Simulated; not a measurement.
**ZrZn: convergence with n extra bands**

The system is ZrZn.

```
Zr Zn
1.0
     3.32330    0.00000    0.00000
     0.00000    3.32330    0.00000
     0.00000    0.00000    3.32330
Zr Zn
1 1
Direct
  0.48980 0.50060 0.51636
  0.96514 0.00860 0.98979
```

The cell comes from a database or a generator and needn't be the stable form of this composition.

The cell isn't the ideal one: atoms moved at random, drawn with an rms of 0.1 Å.

- Program: an electronic-structure code
- Task: convergence study
- Functional: PBE
- Potentials or basis: all-electron LAPW, scalar-relativistic
- Cutoff: 234 eV (chosen from the basis error)
- Basis error allowed: 0.001 eV/atom
- k mesh: 5 × 5 × 5
- Occupations: fermi-dirac, width 0.05 eV
- Spin: no spin polarisation

These are the settings of the first run; the series varies n extra bands, with any setting tied to it.

Hardware: 1 thread of Intel(R) Xeon(R) Platinum 8259CL CPU @ 2.50GHz (Skylake/Cascade Lake), on a shared host.

```csv
n extra bands,"energy less the tightest run, at zero smearing (meV/atom)",SCF cycles,CPU time (s),peak memory (GiB)
1,0.01,9,22,0.37
2,0.01,9,22,0.36
4,0.01,9,24,0.35
8,0.01,9,26,0.38
16,0.01,9,32,0.41
32,0.00,9,51,0.47
```

Against the tightest run, the energy stays within 1 meV/atom from 1 on. The tightest run that finished is the yardstick and may itself not be fully converged.
